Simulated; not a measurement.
# interstitial C in CeN: molecular dynamics

Aim: see whether the interstitial stays in its void or moves on. The start is relaxed first. Runs: 110 steps of 1.5 fs under a Langevin thermostat at 900 K; 160 steps of 1 fs under a Nosé-Hoover thermostat at 1260 K. The host cell (Fm-3m) has 16 atoms; the extra atom is the last.

Method: DFT PBE, plane waves, PAW, scalar-relativistic, no spin polarisation.

### Step 1. The system as given

The cell holds 17 atoms (CCe8N8): a = 7.087 Å, b = 7.087 Å, c = 7.087 Å, α = 60.00°, β = 60.00°, γ = 60.00°.

Its coordinates follow in the input file.

### Step 2. Relaxing the start

input.yaml

```yaml
crystal:
  lattice:
    - [0.0, 5.011, 5.011]
    - [5.011, 0.0, 5.011]
    - [5.011, 5.011, 0.0]
  atoms:
    - { symbol: Ce, position: [0.0, 0.0, 0.0] }
    - { symbol: "N", position: [0.25, 0.25, 0.25] }
    - { symbol: Ce, position: [0.0, 0.0, 0.5] }
    - { symbol: "N", position: [0.25, 0.25, 0.75] }
    - { symbol: Ce, position: [0.0, 0.5, 0.0] }
    - { symbol: "N", position: [0.25, 0.75, 0.25] }
    - { symbol: Ce, position: [0.0, 0.5, 0.5] }
    - { symbol: "N", position: [0.25, 0.75, 0.75] }
    - { symbol: Ce, position: [0.5, 0.0, 0.0] }
    - { symbol: "N", position: [0.75, 0.25, 0.25] }
    - { symbol: Ce, position: [0.5, 0.0, 0.5] }
    - { symbol: "N", position: [0.75, 0.25, 0.75] }
    - { symbol: Ce, position: [0.5, 0.5, 0.0] }
    - { symbol: "N", position: [0.75, 0.75, 0.25] }
    - { symbol: Ce, position: [0.5, 0.5, 0.5] }
    - { symbol: "N", position: [0.75, 0.75, 0.75] }
    - { symbol: C, position: [0.6165818, 0.1200904, 0.627629] }
basis:
  ecutwfc: 420.0
kpoints:
  mp_grid: { grid: [2, 2, 2] }
hamiltonian:
  xc: pbe
scf:
  occupations: { method: fermi_dirac, width: 0.05 }
  lower_state_search: "off"
relax:
  f_tol: 0.08
  max_steps: 25
  adjacent_minimum: "off"
```

The run is started by

```
> dft run input.yaml --threads 1 --pin off --max-ram 3072MiB --backend cpu --events-out ev --progress --plain --runs-dir out
```

What it wrote (excerpt; [...] marks lines left out):

```text
Warning: RAYON_NUM_THREADS=1 ignored (pool sized by the plan → 1); use --threads N
band count auto-derived: 140 (N_el = 140.0; filled up to band 70; 87 by the electrons, moments and atoms)
[...]
Pseudopotentials: kind: paw
Pseudopotential: Ce, paw, valence charge 12, recommended cutoff 420 eV (normal), Ce.paw
Pseudopotential: N, paw, valence charge 5, recommended cutoff 420 eV (normal), N.paw
Pseudopotential: C, paw, valence charge 4, recommended cutoff 420 eV (normal), C.paw
Functional definition: PBE
[...]
Crystal: 17 atoms, lattice volume = 251.654 Å³
Basis set: ecut = 420 eV, 4957 PW (Γ), exchange–correlation on 96×96×96 points (8 copies of the dense FFT grid, shifted against one another)
[...]
relax step   1: F+E_penalty+E_count = -55944.69015877 eV  Δ(F+E_penalty+E_count) = +0.000e0 eV  max|allowed force component| = 1.453e0 eV/Å  Δτ_max = 0.0000 Å  (6 SCF iters, dr2 threshold 1.00e-4 eV, accepted)
[...]
relax step   2: F+E_penalty+E_count = -55945.83126211 eV  Δ(F+E_penalty+E_count) = -1.141e0 eV  max|allowed force component| = 5.106e-1 eV/Å  Δτ_max = 0.1989 Å  (6 SCF iters, dr2 threshold 1.00e-4 eV, accepted)
[...]
relax step   3: F+E_penalty+E_count = -55945.55195795 eV  Δ(F+E_penalty+E_count) = +2.793e-1 eV  max|allowed force component| = 1.368e0 eV/Å  Δτ_max = 0.1946 Å  (7 SCF iters, dr2 threshold 1.63e-5 eV, rejected (line search))
[...]
SCF iter   6: F=—  HF=-55946.020542 eV  |F-HF|=—  |Δ(HF+E_count)|=   3.87e-4  Δρ=6.35e-5  dr2=1.15e-5  ethr=6.80e-8  ⟨swp⟩=2.0  Hψ=1550  notcnv=0  defer=99
```

### Step 3. The output, continued: start relaxed

Output, continued:

```text
SCF iter   7: F=—  HF=-55946.020543 eV  |F-HF|=—  |Δ(HF+E_count)|=   9.71e-7  Δρ=1.40e-5  dr2=7.79e-7  ethr=8.24e-9  ⟨swp⟩=2.2  Hψ=1387  notcnv=0  defer=99
SCF iter   8: F=-55946.020544 eV  HF=-55946.020544 eV  |F-HF|=2.35e-8  |Δ(HF+E_count)|=   8.26e-8  Δρ=4.24e-6  dr2=4.83e-8  ethr=7.14e-11  ⟨swp⟩=5.0  Hψ=3323  notcnv=0
SCF 4 converged in 8 iterations: F = -55946.020544 eV  dr2 = 4.83e-8
relax step   4: F+E_penalty+E_count = -55946.02054351 eV  Δ(F+E_penalty+E_count) = -1.893e-1 eV  max|allowed force component| = 2.443e-1 eV/Å  Δτ_max = 0.0949 Å  (8 SCF iters, accepted)
SCF iter   1: F=—  HF=-55946.057167 eV  |F-HF|=—  |Δ(HF+E_count)|=         —  Δρ=7.44e-3  dr2=2.48e-1  ethr=1.43e-3  ⟨swp⟩=3.4  Hψ=2094  notcnv=0  defer=99
preconditioner: auto → Kerker (q_TF=auto, 2.474 Å⁻¹)  [metal: Δε(μ)=0.061 eV  Ē_g=11.081 eV  σ=0.050 eV  W_gap=0.29  n_scr=58 (ndim 8)  ℏωp=26.1 eV  f_vac=0.005  D(μ)=26.57/eV (n_scr^D=338)]
SCF iter   2: F=—  HF=-55946.041483 eV  |F-HF|=—  |Δ(HF+E_count)|=   1.57e-2  Δρ=3.79e-3  dr2=6.44e-2  ethr=1.77e-4  ⟨swp⟩=2.0  Hψ=1418  notcnv=0  defer=99
SCF iter   3: F=—  HF=-55946.036631 eV  |F-HF|=—  |Δ(HF+E_count)|=   4.85e-3  Δρ=4.64e-4  dr2=7.46e-4  ethr=4.60e-5  ⟨swp⟩=2.0  Hψ=1056  notcnv=0  defer=99
SCF iter   4: F=—  HF=-55946.036222 eV  |F-HF|=—  |Δ(HF+E_count)|=   4.09e-4  Δρ=1.53e-4  dr2=9.69e-5  ethr=5.33e-7  ⟨swp⟩=2.4  Hψ=1452  notcnv=0  defer=99
SCF iter   5: F=—  HF=-55946.036210 eV  |F-HF|=—  |Δ(HF+E_count)|=   1.13e-5  Δρ=3.98e-5  dr2=7.72e-6  ethr=6.92e-8  ⟨swp⟩=2.9  Hψ=1596  notcnv=0  defer=99
SCF iter   6: F=-55946.036209 eV  HF=-55946.036210 eV  |F-HF|=6.80e-7  |Δ(HF+E_count)|=   8.91e-7  Δρ=1.42e-5  dr2=8.89e-7  ethr=5.26e-9  ⟨swp⟩=4.1  Hψ=2895  notcnv=0
SCF 5 converged in 6 iterations: F = -55946.036209 eV  dr2 = 8.89e-7
relax step   5: F+E_penalty+E_count = -55946.03620883 eV  Δ(F+E_penalty+E_count) = -1.567e-2 eV  max|allowed force component| = 1.588e-2 eV/Å  Δτ_max = 0.0710 Å  (6 SCF iters, dr2 threshold 7.37e-6 eV, accepted)
iter 1 solved again at ethr=6.33e-10 eV; its pass at ethr=3.10e-3 eV (dr2=8.87e-7 eV) is discarded
SCF iter   1: F=—  HF=-55946.036239 eV  |F-HF|=—  |Δ(HF+E_count)|=         —  Δρ=1.42e-5  dr2=8.87e-7  ethr=6.33e-10  ⟨swp⟩=1.0  Hψ=2687  notcnv=0  defer=99
preconditioner: auto → Kerker (q_TF=auto, 2.474 Å⁻¹)  [metal: Δε(μ)=0.065 eV  Ē_g=11.079 eV  σ=0.050 eV  W_gap=0.31  n_scr=58 (ndim 8)  ℏωp=26.1 eV  f_vac=0.005  D(μ)=26.79/eV (n_scr^D=338)]
SCF iter   2: F=—  HF=-55946.036209 eV  |F-HF|=—  |Δ(HF+E_count)|=   2.94e-5  Δρ=7.87e-6  dr2=4.39e-7  ethr=6.33e-10  ⟨swp⟩=1.0  Hψ=1021  notcnv=0  defer=99
iter 3 did not close the SCF: its close was put off for the readings that it lacked (scf_convergence_deferred on its scf_iter line)
SCF iter   3: F=-55946.036209 eV  HF=-55946.036209 eV  |F-HF|=5.95e-8  |Δ(HF+E_count)|=   4.35e-8  Δρ=3.29e-6  dr2=8.98e-8  ethr=3.14e-10  ⟨swp⟩=1.0  Hψ=1021  notcnv=0  defer=99
iter 4 did not close the SCF: its close was put off for the readings that it lacked (scf_convergence_deferred on its scf_iter line)
SCF iter   4: F=-55946.036209 eV  HF=-55946.036209 eV  |F-HF|=6.69e-10  |Δ(HF+E_count)|=   1.27e-8  Δρ=5.69e-7  dr2=9.02e-10  ethr=6.41e-11  ⟨swp⟩=2.2  Hψ=1433  notcnv=0  defer=99
iter 5 did not close the SCF: its close was put off for the readings that it lacked (scf_convergence_deferred on its scf_iter line)
SCF iter   5: F=-55946.036209 eV  HF=-55946.036209 eV  |F-HF|=8.00e-11  |Δ(HF+E_count)|=  1.38e-10  Δρ=1.95e-7  dr2=1.24e-10  ethr=1.00e-12  ⟨swp⟩=2.4  Hψ=1588  notcnv=0  defer=99
SCF iter   6: F=-55946.036209 eV  HF=-55946.036209 eV  |F-HF|=2.18e-11  |Δ(HF+E_count)|=  7.28e-12  Δρ=7.09e-8  dr2=2.42e-11  ethr=1.00e-12  ⟨swp⟩=1.1  Hψ=2196  notcnv=0
SCF 6 converged in 6 iterations: F = -55946.036209 eV  dr2 = 2.42e-11
relax step   6: F+E_penalty+E_count = -55946.03620932 eV  Δ(F+E_penalty+E_count) = -4.975e-7 eV  max|allowed force component| = 1.636e-2 eV/Å  Δτ_max = 0.0000 Å  (6 SCF iters, accepted)
SCF converged after 6 iterations
Free energy (F): -55946.036209 eV
Harris-Foulkes:  -55946.036209 eV  (|F-HF|=2.18e-11)
Internal energy: -55945.833141 eV  (E = F + TS)
E sigma→0 (E₀):  -55945.934675 eV
Entropy (-TS):   -0.203068 eV (-11.945 meV/atom)
Fermi energy:    15.745624 eV
--- Per-component energies (eV) ---
  E_band       = 489.250710
  E_kinetic    = 4207.318324
  E_local      = -3295.633156  (includes V_loc(G=0)·N_el)
  E_nonlocal   = -52.769277
  E_hartree    = 1092.005673
  E_xc         = -2370.420711
  E_vxc        = -2724.703817  (∫ρ·V_xc dr)
  E_paw        = -44896.808265  (= ΣΔE_a)
  E_vpaw       = 171.026496  (= ΣTr[D̂ρ^β])
  E_aug_tail   = 0.000736  (compensation charges beyond the density's cutoff)
  E_ewald      = -10629.526465
  E_smearing   = -0.203068  (= −TS)
  E_closure    = 0.000000  (closes the sum)
  Σ components = -55946.036209   (vs F -55946.036209, Δ=0.00e0)
--- Forces (eV/Å), atoms counted from 1 ---
  atom   1  Ce     0.01175590    -0.01244667     0.00991316
  atom   2  N     -0.00142932     0.00103029    -0.00149529
  atom   3  Ce    -0.00546582     0.00425428     0.00122309
  atom   4  N      0.00308792    -0.00232293    -0.00114371
  atom   5  Ce    -0.01294167    -0.01449038    -0.01636209
  atom   6  N      0.00058930     0.00039337     0.00039281
  atom   7  Ce     0.01292654     0.01185265    -0.01481132
  atom   8  N     -0.00073034    -0.00074490     0.00096307
  atom   9  Ce    -0.00463641    -0.00516658    -0.00222801
  atom  10  N     -0.00489673    -0.00457892     0.00677241
  atom  11  Ce     0.00689592     0.00673886     0.00283023
  atom  12  N      0.00631502     0.00683858     0.00841606
  atom  13  Ce    -0.01148448     0.01057858     0.00947603
  atom  14  N      0.00082647    -0.00157352    -0.00188476
  atom  15  Ce     0.00215052    -0.00411040    -0.00214698
  atom  16  N     -0.00277742     0.00333946    -0.00161365
  atom  17  C     -0.00018510     0.00040819     0.00169887
  max |Σ_I F_I| component: 3.11e-7 eV/Å
--- Relaxed structure (6 steps of the walk, 5 accepted, 0 SCFs on fresh bases) ---
  F+E_penalty+E_count = -55946.03620932 eV   max|allowed force component| = 1.636e-2 eV/Å
  atoms:
    - { symbol: Ce, position: [-0.0017814460204605433, 0.003826588633807032, -0.0012382589207044989] }
    - { symbol: N, position: [0.24905972303339266, 0.25101753368655144, 0.24972863083024577] }
    - { symbol: Ce, position: [0.0017445267510840462, -0.0009873063254732866, 0.49939209303217846] }
    - { symbol: N, position: [0.20386119423176138, 0.2649761904478052, 0.7653587073384018] }
    - { symbol: Ce, position: [-0.0017394269499397264, 0.49840768626866255, -0.0012277077866379715] }
    - { symbol: N, position: [0.24915742094423432, 0.7493628166530454, 0.24981741991362216] }
    - { symbol: Ce, position: [-0.0017682586348105322, 0.498393212215384, 0.5041620097906906] }
    - { symbol: N, position: [0.2491106049213921, 0.7493250254314734, 0.7512871814764961] }
    - { symbol: Ce, position: [0.49869325358188216, -0.001116557821977282, 0.0027795803034113276] }
    - { symbol: N, position: [0.7647179029368639, 0.264887320144476, 0.20468289570020248] }
    - { symbol: Ce, position: [0.49860401663348475, -0.0011913375215447941, 0.4991663269161861] }
    - { symbol: N, position: [0.7646572266751878, 0.26484097979689303, 0.7652499403573984] }
    - { symbol: Ce, position: [0.5036822733833632, 0.49838927752576795, -0.001244948488267894] }
    - { symbol: N, position: [0.7508780686950419, 0.7492622538314656, 0.2497051503754878] }
    - { symbol: Ce, position: [0.49879343131346615, 0.5020906456544458, 0.4993398260320162] }
    - { symbol: N, position: [0.7648029611253756, 0.7040965382572576, 0.7653339292298177] }
    - { symbol: C, position: [0.6241083273786809, 0.12450953312196006, 0.6253362238994548] }
```

It took 48 s on 1 thread of Intel Xeon Platinum 8488C (Sapphire Rapids), shared host; peak memory 0.75 GiB.

Step by step:

| step | energy from step 1 (eV/cell) | largest force component (eV/Å) |
| --- | --- | --- |
| 1 | 0.0000 | 1.4531 |
| 2 | -1.1411 | 0.5106 |
| 3x | -0.8618 | 1.3678 |
| 4 | -1.3304 | 0.2443 |
| 5 | -1.3461 | 0.0159 |
| 6 | -1.3461 | 0.0164 |

Step 1 is the start. Step 6 solves the same geometry again. 1 step was tried and not accepted (marked x).

The largest move, 0.27 Å, is shared by several atoms, N4 among them.

### Step 4. Run 1

110 steps of 1.5 fs under a Langevin thermostat at 900 K, from the relaxed start.

input.yaml

```yaml
crystal:
  lattice:
    - [0.0, 5.011, 5.011]
    - [5.011, 0.0, 5.011]
    - [5.011, 5.011, 0.0]
  atoms:
    - { symbol: Ce, position: [-0.00178145, 0.00382659, -0.00123826] }
    - { symbol: "N", position: [0.24905972, 0.25101753, 0.24972863] }
    - { symbol: Ce, position: [0.00174453, -0.00098731, 0.49939209] }
    - { symbol: "N", position: [0.20386119, 0.26497619, 0.76535871] }
    - { symbol: Ce, position: [-0.00173943, 0.49840769, -0.00122771] }
    - { symbol: "N", position: [0.24915742, 0.74936282, 0.24981742] }
    - { symbol: Ce, position: [-0.00176826, 0.49839321, 0.50416201] }
    - { symbol: "N", position: [0.2491106, 0.74932503, 0.75128718] }
    - { symbol: Ce, position: [0.49869325, -0.00111656, 0.00277958] }
    - { symbol: "N", position: [0.7647179, 0.26488732, 0.2046829] }
    - { symbol: Ce, position: [0.49860402, -0.00119134, 0.49916633] }
    - { symbol: "N", position: [0.76465723, 0.26484098, 0.76524994] }
    - { symbol: Ce, position: [0.50368227, 0.49838928, -0.00124495] }
    - { symbol: "N", position: [0.75087807, 0.74926225, 0.24970515] }
    - { symbol: Ce, position: [0.49879343, 0.50209065, 0.49933983] }
    - { symbol: "N", position: [0.76480296, 0.70409654, 0.76533393] }
    - { symbol: C, position: [0.62410833, 0.12450953, 0.62533622] }
basis:
  ecutwfc: 420.0
kpoints:
  mp_grid: { grid: [2, 2, 2] }
hamiltonian:
  xc: pbe
scf:
  occupations: { method: fermi_dirac, width: 0.05 }
  lower_state_search: "off"
md:
  timestep: 1.5
  n_steps: 110
  ensemble: nvt_langevin
  temperature: 900.0
  initial_velocities: maxwell_boltzmann
  seed: 415885
  friction: 0.01
```

The run is started by

```
> dft run input.yaml --threads 1 --pin off --max-ram 3072MiB --backend cpu --events-out ev --progress --plain --runs-dir out
```

What it wrote (excerpt; [...] marks lines left out):

```text
Warning: md: disabling space-group detection — thermal motion breaks the input geometry's symmetry, so no spatial operation reduces the k-mesh or symmetrises the density; time reversal is kept, so that k and −k are solved as one point where they differ and the mesh holds both, and exact [...]
Warning: RAYON_NUM_THREADS=1 ignored (pool sized by the plan → 1); use --threads N
band count auto-derived: 140 (N_el = 140.0; filled up to band 70; 87 by the electrons, moments and atoms)
[...]
[... 2 set-up lines as earlier in the session ...]
[...]
md step     8: t =    12.00 fs  T =   499.6 K  F+E_penalty+E_count = -55945.28704895 eV  E_kin = 1.097755 eV  (6 SCF iters)
[...]
md step    16: t =    24.00 fs  T =   405.6 K  F+E_penalty+E_count = -55944.76982426 eV  E_kin = 0.891200 eV  (6 SCF iters)
[...]
md step    24: t =    36.00 fs  T =   810.8 K  F+E_penalty+E_count = -55945.10553689 eV  E_kin = 1.781776 eV  (6 SCF iters)
[...]
md step    30: t =    45.00 fs  T =   995.3 K  F+E_penalty+E_count = -55945.18730353 eV  E_kin = 2.187101 eV  (8 SCF iters)
md step    31: t =    46.50 fs  T =   973.5 K  F+E_penalty+E_count = -55945.16927463 eV  E_kin = 2.139208 eV  (6 SCF iters)
```

### Step 5. More of the same log: dynamics from the start

Output, continued (excerpt; [...] marks lines left out):

```text
md step    32: t =    48.00 fs  T =   950.0 K  F+E_penalty+E_count = -55945.13675117 eV  E_kin = 2.087635 eV  (5 SCF iters)
[...]
md step    51: t =    76.50 fs  T =   903.5 K  F+E_penalty+E_count = -55944.71912306 eV  E_kin = 1.985355 eV  (7 SCF iters)
[...]
md step    70: t =   105.00 fs  T =  1203.6 K  F+E_penalty+E_count = -55945.38699839 eV  E_kin = 2.644870 eV  (8 SCF iters)
[...]
  atom   3  Ce     0.03618453     1.60014668    -0.05919250
  atom   4  N      3.72801202     0.53221488    -0.10531802
  atom   5  Ce     1.67971143    -0.46750993     0.74312961
  atom   6  N     -0.26707783    -1.48570725    -0.36259818
  atom   7  Ce    -0.58639162     0.05827345     0.51426204
  atom   8  N     -1.18242693    -0.17573229    -0.96325138
[...]
--- MD trajectory: 110 steps, t = 0.0 → 165.0 fs ---
  final state: T = 1439.6 K   F+E_penalty+E_count = -55946.70202678 eV   E_kin = 3.163321 eV
```

It took 15 min on 1 thread of Intel Xeon Platinum 8488C (Sapphire Rapids), shared host; peak memory 0.9 GiB.

(Continued in part 2 of 3.)
